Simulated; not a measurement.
**EuTiO3 (Pm-3m): the volume at zero pressure**

Program: an electronic-structure code. Level of theory: DFT PBE+U (U_eff = 6 eV on Eu 4f), scalar-relativistic, plane waves, PAW. These are calculated values, not measurements.

**1. The structure to begin with**

It takes space group Pm-3m (No. 221, cubic). The conventional cell has a = 3.905 Å, b = 3.905 Å, c = 3.905 Å, α = 90.00°, β = 90.00°, γ = 90.00°. Eu (site symmetry m-3m) is surrounded by 12 O at 2.76 Å. Around Ti (site symmetry m-3m) lie 6 O at 1.95 Å. Around O (site symmetry 4/mmm) lie 2 Ti at 1.95 Å and 4 Eu at 2.76 Å.

Structure file:

```xyz
5
Lattice="3.9050 0.0000 0.0000 0.0000 3.9050 0.0000 0.0000 0.0000 3.9050" Properties=species:S:1:pos:R:3 pbc="T T T"
Eu    0.0000    0.0000    0.0000
Ti    1.9525    1.9525    1.9525
O     1.9525    1.9525    0.0000
O     0.0000    1.9525    1.9525
O     1.9525    0.0000    1.9525
```


**2. First run, at the start cell**

Contents of input.yaml:

```yaml
crystal:
  lattice:
    - [3.905, 0.0, 0.0]
    - [0.0, 3.905, 0.0]
    - [0.0, 0.0, 3.905]
  atoms:
    - { symbol: Eu, position: [0.0, 0.0, 0.0], spin: 7.0 }
    - { symbol: Ti, position: [0.5, 0.5, 0.5] }
    - { symbol: O, position: [0.5, 0.5, 0.0] }
    - { symbol: O, position: [0.0, 0.5, 0.5] }
    - { symbol: O, position: [0.5, 0.0, 0.5] }
basis:
  ecutwfc: 420
  ecutrho_ratio: 4
kpoints:
  mp_grid: { grid: [4, 4, 4] }
hamiltonian:
  xc: pbe
  hubbard: { sites: [{ species: Eu, l: f, u_eff: 6.0 }] }
scf:
  occupations: { method: gaussian, width: 0.05 }
output:
  forces: true
  stress: true
  eigenvalues: true
  populations: true
  hubbard: { sites: [{ species: Eu, l: f }] }
magnetization:
  spin_polarized: true
```

Command:

```sh
dft run input.yaml --threads 4 --pin off --max-ram 10240MiB --backend cpu --events-out ev --progress --plain --runs-dir out
```

**Question.** How long does this run take on 4 threads of AMD EPYC (Zen 3), shared host, and how much memory does it need?

About 26 s, with a peak of 0.46 GiB.
